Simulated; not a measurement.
# EuPtAs (EuAsPt-type): the equilibrium volume, part 3 of 4

At what volume is EuPtAs (EuAsPt-type) free of pressure?

DFT r²SCAN, scalar-relativistic, plane waves, PAW (the target; the first runs use scalar-relativistic PBE). Earlier steps stand in the parts before.

**4. Stepping to 22.322 Å³/atom, shape and atoms relaxed**

Input file input.yaml:

```yaml
crystal:
  lattice:
    - [-2.1148278171, 2.1148278171, 7.4865199412]
    - [2.1148278171, -2.1148278171, 7.4865199412]
    - [2.1148278171, 2.1148278171, -7.4865199412]
  atoms:
    - { symbol: As, position: [0.081379514, 0.081379514, 0.0] }
    - { symbol: As, position: [0.831379514, 0.331379514, 0.5] }
    - { symbol: Eu, position: [0.49962729, 0.49962729, 0.0], spin: 7.41 }
    - { symbol: Eu, position: [0.24962729, 0.74962729, 0.5], spin: 7.41 }
    - { symbol: Pt, position: [0.666067256, 0.166067256, 0.5] }
    - { symbol: Pt, position: [0.916067256, 0.916067256, 0.0] }
basis:
  ecutwfc: 500
  ecutrho_ratio: 4
kpoints:
  mp_grid: { grid: [10, 10, 10] }
hamiltonian:
  xc: r2scan
scf:
  occupations: { method: gaussian, width: 0.05 }
output:
  forces: true
  stress: true
  eigenvalues: true
  populations: true
magnetization:
  spin_polarized: true
relax:
  f_tol: 0.01
  max_steps: 40
  cell: { stress_tol: 0.1, fix: [volume] }
```

The run is started by

```bash
$ dft run input.yaml --threads 4 --pin off --max-ram 7168MiB --backend cpu --events-out ev --progress --plain --runs-dir out
```

Log:

```text
Warning: where an SCF of this run starts from atoms to list the orders of its open shells, Eu (sites 2, 3, from 0) starts with 6.32 μB on its 4f shell and 0.68 μB on its 5d shell, in the place of the 7.41 μB that the deck gives it: its open shells can hold no more by Hund's first rule. To start from spheres of the given moment, type scf.initial_density.shell_occupations: []
Warning: RAYON_NUM_THREADS=4 ignored (pool sized by the plan → 4); use --threads N
basis.fft_grid_basis auto: the FFT boxes are laid along the combinations [[1, 0, 1], [0, 1, 1], [0, 0, 1]] of the cell's own vectors, 4.230, 4.230 and 8.062 Å long. The dense box has 32×32×60 points. Along the cell's own vectors, as sized, it would have 60×60×60, 3.52 times as many. Of the 8 symmetry operations that the crystal satisfies within crystal.symmetry.tolerance (time reversal apart; of a slab, those that keep its plane) the dense box along the cell's own vectors carries 8, and the one as laid loses 6 of those. basis.fft_grid_basis: typed keeps the cell's own vectors: state it where this run's energies or levels are differenced outside the engine with another run's, or held beside a run that keeps those vectors.
Eu: projections on atomic orbitals take those of the free atom [Kr 4d10] 4f7 5s2 5p6 5d0 6s2, of charge +0.00 (hamiltonian.pseudopotentials.projection_atoms); the dataset's partial waves leave at most 1.0e-3 of an orbital's norm unspanned inside its sphere
Engine: dft, aarch64-unknown-linux-gnu
Pseudopotentials: kind: paw
Pseudopotential: As, paw, valence charge 15, recommended cutoff 500 eV (meta_gga), As.paw
Pseudopotential: Eu, paw, valence charge 17, recommended cutoff 500 eV (meta_gga), Eu.paw
Pseudopotential: Pt, paw, valence charge 18, recommended cutoff 500 eV (meta_gga), Pt.paw
Functional definition: r2SCAN
  parameter k0 = 0.174
  parameter k1 = 0.065
  parameter a1 = 4.9479
  exchange = r2scan_x(k0 = k0, k1 = k1, a1 = a1)
  correlation = r2scan_c
Crystal: 6 atoms, lattice volume = 133.934 Å³
Basis set: ecut = 500 eV, 3427 PW (Γ), FFT grids on a1+a3, a2+a3, a3, exchange–correlation on 128×128×240 points (64 copies of the dense FFT grid, shifted against one another)
Bands: 69, of which v1, the nominal top of the filled ones, is band 50 counted from 1 (49 counted from 0)
Symmetry: 8 space group operations
Space group: I41md (ITA 109), of the structure as read, at distance tolerance 5.1e-5 Å
Magnetic group: BNS 109.239 (UNI 899), of the structure as read, at distance tolerance 5.1e-5 Å
k-points: 102 of 1000 (time reversal used)
Non-local potential: As, projectors of the file, l = 0: 2, l = 1: 2, l = 2: 3, l = 3: 1
Non-local potential: Eu, projectors of the file, l = 0: 3, l = 1: 2, l = 2: 2, l = 3: 3
Non-local potential: Pt, projectors of the file, l = 0: 3, l = 1: 2, l = 2: 2, l = 3: 1
PAW form: soft (Blöchl's): semilocal exchange-correlation on the pseudo side does not see the compensation charge
PAW frozen core: As, regenerated for the run's functional (the file was generated under x = pbe(κ = 0.804, μ = 0.2195149727645171), c = pbe(β = 0.06672455060314922))
PAW frozen core: Eu, regenerated for the run's functional (the file was generated under x = pbe(κ = 0.804, μ = 0.2195149727645171), c = pbe(β = 0.06672455060314922))
PAW frozen core: Pt, regenerated for the run's functional (the file was generated under x = pbe(κ = 0.804, μ = 0.2195149727645171), c = pbe(β = 0.06672455060314922))
PAW one-centre angular grid: As, 590 points (default); XC on 160 Gauss nodes
PAW one-centre angular grid: Eu, 2702 points (default); XC on 160 Gauss nodes
PAW one-centre angular grid: Pt, 590 points (default); XC on 160 Gauss nodes
Initial density: superposition of atomic densities (chi_scale 0.1, normalization cell)
Starting moments: Σ|m| = 14.82 μB on 2 of 6 sites
Initial wavefunctions: pseudopotential atomic-orbital guess
Functional: x = r2scan, c = r2scan; τ floored in thin density (d = 2e-4 eV/Å³)
SCF iter   1: F=—  HF=-52369.077831 eV  |F-HF|=—  |Δ(HF+E_count)|=         —  Δρ=4.17e-2 (↑4.17e-2 ↓2.71e-2)  dr2=3.48e0  dr2_τ=3.34e-2  dr2_m=7.99e-1  M=13.420 μB ∫|m|=13.853 μB  β_m=1.00  ethr=3.10e-3  ⟨swp⟩=6.0  Hψ=47567  notcnv=0  defer=1
Mixer restart at iter 1: flushing history
preconditioner: auto → Kerker (q_TF=auto, 2.599 Å⁻¹)  [metal: Δε(μ)=0.003 eV  Ē_g=11.146 eV  σ=0.050 eV  W_gap=0.04  n_scr=42 (ndim 8)  ℏωp=24.9 eV  f_vac=0.000  D(μ)=11.24/eV (n_scr^D=128)]
spin=Collinear: Kerker preconditioning applied to the charge; magnetization (m = ρ↑ − ρ↓) channel mixes plain (no charge-response kernel on spin).
SCF iter   2: F=—  HF=-52369.553425 eV  |F-HF|=—  |Δ(HF+E_count)|=   4.76e-1  Δρ=1.41e-2 (↑1.41e-2 ↓1.32e-2)  dr2=9.22e-1  dr2_τ=2.42e-2  dr2_m=3.61e-3  M=13.249 μB ∫|m|=13.787 μB  β_m=1.00  ethr=3.10e-3  ⟨swp⟩=2.5  Hψ=25064  notcnv=0  defer=1210  κ⁻¹=1.0e0(r=1)
SCF iter   3: F=—  HF=-52369.887007 eV  |F-HF|=—  |Δ(HF+E_count)|=   3.34e-1  Δρ=8.13e-3 (↑8.13e-3 ↓8.08e-3)  dr2=2.92e-1  dr2_τ=3.67e-3  dr2_m=5.17e-4  M=13.238 μB ∫|m|=13.796 μB  β_m=1.00  ethr=9.22e-4  ⟨swp⟩=2.8  Hψ=21495  notcnv=0  defer=1210  κ⁻¹=7.9e-2(r=2)
SCF iter   4: F=—  HF=-52370.339596 eV  |F-HF|=—  |Δ(HF+E_count)|=         —  Δρ=7.12e-3 (↑7.12e-3 ↓4.88e-3)  dr2=1.41e-1  dr2_τ=1.38e-3  dr2_m=7.20e-3  M=13.292 μB ∫|m|=13.791 μB  β_m=1.00  ethr=2.92e-4  ⟨swp⟩=2.9  Hψ=24675  notcnv=0  defer=1241
Mixer restart at iter 4: flushing history
SCF iter   5: F=—  HF=-52370.462193 eV  |F-HF|=—  |Δ(HF+E_count)|=   1.23e-1  Δρ=6.31e-3 (↑6.31e-3 ↓2.10e-3)  dr2=8.01e-2  dr2_τ=6.92e-4  dr2_m=9.15e-3  M=13.406 μB ∫|m|=13.876 μB  β_m=1.00  ethr=5.00e-5  ⟨swp⟩=2.8  Hψ=26470  notcnv=0  defer=1254
SCF iter   6: F=—  HF=-52370.496649 eV  |F-HF|=—  |Δ(HF+E_count)|=   3.45e-2  Δρ=3.33e-3 (↑3.33e-3 ↓2.80e-3)  dr2=5.46e-2  dr2_τ=6.20e-4  dr2_m=1.65e-4  M=13.422 μB ∫|m|=13.881 μB  β_m=1.00  ethr=5.00e-5  ⟨swp⟩=2.3  Hψ=23236  notcnv=0  defer=1250  κ⁻¹=1.0e0(r=1)
SCF iter   7: F=—  HF=-52370.549988 eV  |F-HF|=—  |Δ(HF+E_count)|=   5.33e-2  Δρ=2.44e-3 (↑2.44e-3 ↓2.00e-3)  dr2=3.27e-2  dr2_τ=1.63e-4  dr2_m=9.88e-5  M=13.456 μB ∫|m|=13.900 μB  β_m=1.00  ethr=5.00e-5  ⟨swp⟩=2.7  Hψ=24540  notcnv=0  defer=1295  κ⁻¹=2.5e-1(r=2)
SCF iter   8: F=—  HF=-52370.607712 eV  |F-HF|=—  |Δ(HF+E_count)|=   5.77e-2  Δρ=1.49e-3 (↑1.49e-3 ↓1.04e-3)  dr2=1.45e-2  dr2_τ=3.82e-5  dr2_m=1.76e-4  M=13.547 μB ∫|m|=13.961 μB  β_m=1.00  ethr=3.27e-5  ⟨swp⟩=3.7  Hψ=28111  notcnv=0  defer=1329  κ⁻¹=1.9e-2(r=3)
SCF iter   9: F=—  HF=-52370.612164 eV  |F-HF|=—  |Δ(HF+E_count)|=   4.45e-3  Δρ=1.18e-3 (↑1.18e-3 ↓9.91e-4)  dr2=1.13e-2  dr2_τ=3.36e-5  dr2_m=4.89e-5  M=13.568 μB ∫|m|=13.981 μB  β_m=1.00  ethr=1.45e-5  ⟨swp⟩=2.3  Hψ=20944  notcnv=0  defer=1351  κ⁻¹=6.9e-3(r=4)
SCF iter  10: F=—  HF=-52370.615907 eV  |F-HF|=—  |Δ(HF+E_count)|=   3.74e-3  Δρ=6.12e-4 (↑6.12e-4 ↓3.54e-4)  dr2=7.16e-4  dr2_τ=1.29e-5  dr2_m=1.45e-4  M=13.579 μB ∫|m|=14.019 μB  β_m=1.00  ethr=1.13e-5  ⟨swp⟩=3.2  Hψ=26778  notcnv=0  defer=1375  κ⁻¹=8.9e-4(r=5)
SCF iter  11: F=—  HF=-52370.617413 eV  |F-HF|=—  |Δ(HF+E_count)|=   1.51e-3  Δρ=3.02e-4 (↑3.02e-4 ↓1.94e-4)  dr2=2.33e-4  dr2_τ=2.04e-6  dr2_m=8.08e-6  M=13.558 μB ∫|m|=14.001 μB  β_m=1.00  ethr=7.16e-7  ⟨swp⟩=2.2  Hψ=25820  notcnv=0  defer=1368  κ⁻¹=2.3e-4(r=6)
SCF iter  12: F=—  HF=-52370.617719 eV  |F-HF|=—  |Δ(HF+E_count)|=   3.06e-4  Δρ=1.94e-4 (↑1.94e-4 ↓1.61e-4)  dr2=1.20e-4  dr2_τ=9.57e-7  dr2_m=2.06e-6  M=13.556 μB ∫|m|=14.000 μB  β_m=1.00  ethr=2.33e-7  ⟨swp⟩=1.8  Hψ=15715  notcnv=0  defer=1368  κ⁻¹=1.9e-4(r=7)
SCF iter  13: F=—  HF=-52370.618113 eV  |F-HF|=—  |Δ(HF+E_count)|=   3.94e-4  Δρ=1.08e-4 (↑1.08e-4 ↓8.76e-5)  dr2=3.36e-5  dr2_τ=2.68e-7  dr2_m=1.70e-6  M=13.553 μB ∫|m|=14.000 μB  β_m=1.00  ethr=1.20e-7  ⟨swp⟩=2.0  Hψ=19828  notcnv=0  defer=1368  κ⁻¹=1.8e-4(r=8)
SCF iter  14: F=—  HF=-52370.618257 eV  |F-HF|=—  |Δ(HF+E_count)|=   1.43e-4  Δρ=6.50e-5 (↑6.50e-5 ↓4.81e-5)  dr2=7.97e-6  dr2_τ=8.95e-8  dr2_m=5.59e-7  M=13.550 μB ∫|m|=14.000 μB  β_m=1.00  ethr=3.36e-8  ⟨swp⟩=2.0  Hψ=21705  notcnv=0  defer=1371  κ⁻¹=3.4e-5(r=8)
SCF iter  15: F=—  HF=-52370.618298 eV  |F-HF|=—  |Δ(HF+E_count)|=   4.09e-5  Δρ=4.01e-5 (↑4.01e-5 ↓2.99e-5)  dr2=2.52e-6  dr2_τ=3.09e-8  dr2_m=5.05e-8  M=13.548 μB ∫|m|=14.000 μB  β_m=1.00  ethr=7.97e-9  ⟨swp⟩=2.0  Hψ=22726  notcnv=0  defer=1372  κ⁻¹=1.2e-5(r=8)
SCF iter  16: F=—  HF=-52370.618319 eV  |F-HF|=—  |Δ(HF+E_count)|=   2.09e-5  Δρ=2.16e-5 (↑2.16e-5 ↓1.57e-5)  dr2=8.57e-7  dr2_τ=7.32e-9  dr2_m=2.47e-8  M=13.547 μB ∫|m|=14.000 μB  β_m=1.00  ethr=2.52e-9  ⟨swp⟩=2.0  Hψ=21082  notcnv=0  defer=1371  κ⁻¹=1.0e-5(r=8)
SCF iter  17: F=—  HF=-52370.618328 eV  |F-HF|=—  |Δ(HF+E_count)|=   9.40e-6  Δρ=8.90e-6 (↑8.90e-6 ↓7.07e-6)  dr2=1.76e-7  dr2_τ=2.66e-9  dr2_m=5.39e-9  M=13.546 μB ∫|m|=14.000 μB  β_m=1.00  ethr=8.57e-10  ⟨swp⟩=2.0  Hψ=22680  notcnv=0  defer=1371  κ⁻¹=1.9e-6(r=8)
SCF iter  18: F=—  HF=-52370.618329 eV  |F-HF|=—  |Δ(HF+E_count)|=   1.39e-6  Δρ=6.43e-6 (↑6.43e-6 ↓4.90e-6)  dr2=8.85e-8  dr2_τ=1.14e-9  dr2_m=3.44e-9  M=13.546 μB ∫|m|=14.000 μB  β_m=1.00  ethr=1.76e-10  ⟨swp⟩=2.0  Hψ=22665  notcnv=0  defer=1371  κ⁻¹=2.5e-5(r=8)
SCF iter  19: F=—  HF=-52370.618330 eV  |F-HF|=—  |Δ(HF+E_count)|=   5.09e-7  Δρ=3.05e-6 (↑3.05e-6 ↓2.30e-6)  dr2=2.44e-8  dr2_τ=3.05e-10  dr2_m=2.32e-9  M=13.546 μB ∫|m|=14.000 μB  β_m=1.00  ethr=8.85e-11  ⟨swp⟩=2.0  Hψ=23493  notcnv=0  defer=1371  κ⁻¹=9.5e-5(r=8)
SCF iter  20: F=—  HF=-52370.618330 eV  |F-HF|=—  |Δ(HF+E_count)|=   7.19e-8  Δρ=1.51e-6 (↑1.51e-6 ↓1.44e-6)  dr2=6.62e-9  dr2_τ=9.79e-11  dr2_m=7.67e-11  M=13.546 μB ∫|m|=14.000 μB  β_m=1.00  ethr=2.44e-11  ⟨swp⟩=2.0  Hψ=22672  notcnv=0  defer=1372  κ⁻¹=1.6e-5(r=8)
SCF iter  21: F=-52370.618330 eV  HF=-52370.618330 eV  |F-HF|=5.87e-8  |Δ(HF+E_count)|=   1.93e-8  Δρ=6.55e-6 (↑6.55e-6 ↓1.14e-6)  dr2=6.57e-8  dr2_τ=9.93e-11  dr2_m=1.23e-8  M=13.546 μB ∫|m|=14.000 μB  ethr=6.62e-12  ⟨swp⟩=9.1  Hψ=56282  notcnv=0
SCF 1 converged in 21 iterations: F = -52370.618330 eV  dr2 = 6.57e-8
relax step   1: F+E_penalty+E_count = -52370.61832984 eV  Δ(F+E_penalty+E_count) = +0.000e0 eV  max|allowed force component| = 1.917e-2 eV/Å  Δτ_max = 0.0000 Å  P = -0.517 GPa  Ω = 133.934 Å³  fix = [volume]  reactions: volume -0.517 GPa  (21 SCF iters, dr2 threshold 1.00e-7 eV, accepted)
[... 17 lines left out ...]
relax step   2: F+E_penalty+E_count = -52370.61845476 eV  Δ(F+E_penalty+E_count) = -1.249e-4 eV  max|allowed force component| = 1.642e-3 eV/Å  Δτ_max = 0.0015 Å  P = -0.549 GPa  Ω = 133.934 Å³  energy of the carried Pulay correction = -2.700e-17 eV  fix = [volume]  reactions: volume -0.549 GPa  (9 SCF iters, dr2 threshold 5.34e-8 eV, accepted)
[... 14 lines left out ...]
relax step   3: F+E_penalty+E_count = -52370.61845827 eV  Δ(F+E_penalty+E_count) = -3.508e-6 eV  max|allowed force component| = 1.649e-3 eV/Å  Δτ_max = 0.0000 Å  P = -0.549 GPa  Ω = 133.934 Å³  fix = [volume]  reactions: volume -0.549 GPa  stress off target by 5.67e-3 GPa on what of the cell is left free  SCF on the basis re-selected at this cell (its energy is not comparable with the rows above)  (8 SCF iters)
basis re-selected at this cell: Δ(F+E_penalty+E_count) = -3.508e-6 eV, ΔP = -0.000 GPa vs the last step (what re-selecting the basis moved, of the pressure what is left beyond the Pulay correction that the steps carried, after the strain that the cell walked since its last selection, with what the two solves' SCF thresholds leave and, on support functions, any second-order correction that the steps lacked; it is no measure of the basis error at this ecutwfc). This SCF's stress stands 5.67e-3 GPa from its target on what of the cell is left free (relax.cell.stress_tol is 1.00e-1 GPa) and its largest allowed force component is 1.65e-3 eV/Å (relax.f_tol is 1.00e-2 eV/Å): within both
SCF converged after 8 iterations
Stability not checked: this state was not tested for a lower state beside it, because the mixer in use, unlike msr1, does not test its closes by its own steps (another_mixer; see scf.mixing.algorithm and scf.lower_state_search)
Magnetization: 13.5453 μB (56.7727 up, 43.2273 down)
Absolute magnetization: 13.9953 μB (∫|ρ↑−ρ↓|, with the PAW one-centre terms)
Spin contamination: 0.2000 ħ² per cell (⟨S²⟩ above its minimum at these occupations)
Per-site moments (μB) at R_I (Å): [(-0.04105996207650955, 1.0170687208302287), (-0.04105996207650948, 1.017068720830229), (6.735687300717211, 1.3322019860947667), (6.735687300717216, 1.3322019860947667), (-0.05296111853387293, 1.0170687208302287), (-0.05296111853387404, 1.017068720830229)]
Free energy (F): -52370.618458 eV
Harris-Foulkes:  -52370.618458 eV  (|F-HF|=1.75e-10)
Internal energy: -52370.611203 eV  (E = F + TS)
E sigma→0 (E₀):  -52370.614831 eV
Entropy (-TS):   -0.007255 eV (-1.209 meV/atom)
Fermi energy:    14.300912 eV
--- Per-component energies (eV) ---
  E_band       = -894.597850
  E_kinetic    = 2196.201076
  E_local      = -10970.994970  (includes V_loc(G=0)·N_el)
  E_nonlocal   = -0.352093
  E_hartree    = 4850.757121
  E_xc         = -996.847194
  E_vxc        = -1305.040625  (∫ρ·V_xc dr)
  E_paw        = -35467.926745  (= ΣΔE_a)
  E_vpaw       = -595.516010  (= ΣTr[D̂ρ^β])
  E_aug_tail   = 0.000280  (compensation charges beyond the density's cutoff)
  E_vtau       = 79.590838  (kinetic-family band-sum trace: ∫τ·v_τ [+ j·A + Jᵃ·Aᵃ] dr)
  E_ewald      = -11978.632359
  E_core_change = -2.816317  (= ΣΔE_core)
  E_smearing   = -0.007255  (= −TS)
  E_closure    = 0.000000  (closes the sum)
  Σ components = -52370.618458   (vs F -52370.618458, Δ=0.00e0)
--- Forces (eV/Å), atoms counted from 1 ---
  atom   1  As    -0.00000000     0.00000000     0.00164220
  atom   2  As     0.00000000    -0.00000000     0.00164220
  atom   3  Eu    -0.00000000     0.00000000    -0.00152043
  atom   4  Eu     0.00000000     0.00000000    -0.00152043
  atom   5  Pt    -0.00000000     0.00000000    -0.00014319
  atom   6  Pt     0.00000000    -0.00000000    -0.00014319
  max |Σ_I F_I| component: 4.28e-5 eV/Å
--- Stress (GPa, compression-positive) ---
       -0.551539      -0.000000       0.000000
       -0.000000      -0.551539      -0.000000
        0.000000       0.000000      -0.543030
  P = ⅓ Tr σ = -0.5487 GPa (-5.487 kbar)
--- Band table (eV; the first three rows and the last of 204) ---
  k-point 0 ↑: bands = ["-86.0261", "-86.0261", "-39.7557", "-39.7536", "-39.7497", "-39.7497", "-39.5135", "-39.5135", "-28.2251", "-28.2187", "-22.0107", "-22.0096", "-22.0096", "-22.0069", "-21.9777", "-21.9776", "-21.9707", "-21.9707", "-21.9695", "-21.9681", "-6.4840", "-6.3301", "-6.3301", "-6.3171", "-6.3171", "-6.3146", "1.6821", "2.7426", "7.9643", "8.6811", "9.3005", "9.3005", "10.3808", "10.5569", "10.6598", "10.6598", "10.9827", "11.1259", "11.1544", "13.0926", "13.0926", "13.7838", "13.7838", "13.8483", "13.9658", "13.9658", "13.9836", "13.9994", "14.0508", "14.0508", "14.0620", "14.0707", "14.1164", "14.2267", "14.2267", "14.7140", "14.7140", "14.8060", "15.1848", "15.9351", "16.3305", "18.1902", "18.4441", "18.5404", "18.5404", "18.7502", "18.8356", "18.9292", "19.3390"]
[... 3 lines left out ...]
--- Relaxed structure (2 steps of the walk, 2 accepted, 1 SCFs on fresh bases) ---
  F+E_penalty+E_count = -52370.61845827 eV   max|allowed force component| = 1.649e-3 eV/Å   (the final SCF, on the basis selected at the relaxed cell)
  cell:  # Å, volume = 133.9337 Å³
    - [-2.1135022403598223, 2.1135022403598223, 7.495913892750494]
    - [2.1135022403598223, -2.1135022403598223, 7.495913892750494]
    - [2.1135022403598223, 2.1135022403598223, -7.495913892750494]
  atoms:
    - { symbol: As, position: [0.0813235838477438, 0.0813235838477438, 1.392658628743257e-34] }
    - { symbol: As, position: [0.8313235838477437, 0.33132358384774374, 0.5] }
    - { symbol: Eu, position: [0.49972731228574635, 0.49972731228574635, 2.7030382047841964e-34] }
    - { symbol: Eu, position: [0.24972731228574627, 0.7497273122857463, 0.5] }
    - { symbol: Pt, position: [0.6660231638665098, 0.16602316386650987, 0.5] }
    - { symbol: Pt, position: [0.9160231638665098, 0.9160231638665098, 1.4462475098361838e-34] }
--- Löwdin populations: 6 sites ---
  site symbol       q [e]    m [muB]
     0     As     15.2274    -0.0832
     1     As     15.2274    -0.0832
     2     Eu     16.8639     6.8941
     3     Eu     16.8639     6.8941
     4     Pt     17.7407    -0.0507
     5     Pt     17.7407    -0.0507
  spilling = 0.003361 (of n_electrons = 100.000000)
```

Wall time 8.4 min (4 threads of Arm Neoverse V2, shared host); peak memory 2 GiB.

How the relaxation went:

| step | energy from step 1 (meV/atom) | largest force component (eV/Å) | pressure (GPa) | volume (Å³/atom) |
| --- | --- | --- | --- | --- |
| 1 | 0.0 | 0.019 | -0.52 | 22.322 |
| 2 | 0.0 | 0.002 | -0.55 | 22.322 |
| 3 | 0.0 | 0.002 | -0.55 | 22.322 |

Step 1 is the start. Step 3 repeats the geometry before it on a plane-wave basis chosen anew for the final cell, which leaves the energy as it was. The run keeps the 8 symmetry operations that it found, so it can't reach a distortion that breaks them.

Result: volume 22.322 Å³/atom, pressure -0.55 GPa, metallic, spin moments in the atoms' spheres Eu 6.74; Pt -0.05 μB.

(Continued in part 4 of 4.)
